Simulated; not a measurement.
Here is a calculation.

Contents of input.yaml:

```yaml
crystal:
  lattice:
    - [0.0, 2.33712389, 6.88074418]
    - [1.61582186, 0.0, 6.88074418]
    - [1.61582186, 2.33712389, 0.0]
  atoms:
    - { symbol: W, position: [0.33238579, 0.33238579, 0.66761421] }
    - { symbol: Ta, position: [0.67105515, 0.67105515, 0.32894485] }
    - { symbol: Nb, position: [0.99656206, 0.99656206, 0.00343794] }
hamiltonian:
  xc: pbesol
  pseudopotentials: { kind: paw }
kpoints:
  mp_grid: { grid: [10, 10, 10] }
scf:
  occupations: { method: fermi_dirac, width: 0.05 }
output:
  forces: true
  stress: true
  eigenvalues: true
relax:
  f_tol: 0.01
  max_steps: 40
  cell: { stress_tol: 0.05, p_target: 5.0 }
```

Potentials or basis: built-in PAW.

The run is started by

```sh
$ dft run input.yaml --threads 2 --pin off --max-ram 5632MiB --backend cpu --events-out ev --progress --plain --runs-dir out
```

(1) Predict the band gap on the k mesh.

(2) What does it give for the relaxed volume?

(3) What does it give for the relaxed cell?

Answers

(1) none (metal or under the smearing width).

(2) 16.51 Å³/atom.

(3) a = 7.141 Å, b = 6.951 Å, c = 2.792 Å, α = 82.43°, β = 74.77°, γ = 22.80°.

Caveat: the PAW data sets come from PBE, with cores solved anew for the run's functional, which leaves a small shift of forces and pressure.

Timing: the PBEsol cell relaxation behind this (3 atoms in its input) took 25 s (wall time) on 2 threads of AMD EPYC 9R45 (Zen 5), with a peak memory of 0.56 GiB. The host was shared, so the time is rough. The program was a development build.
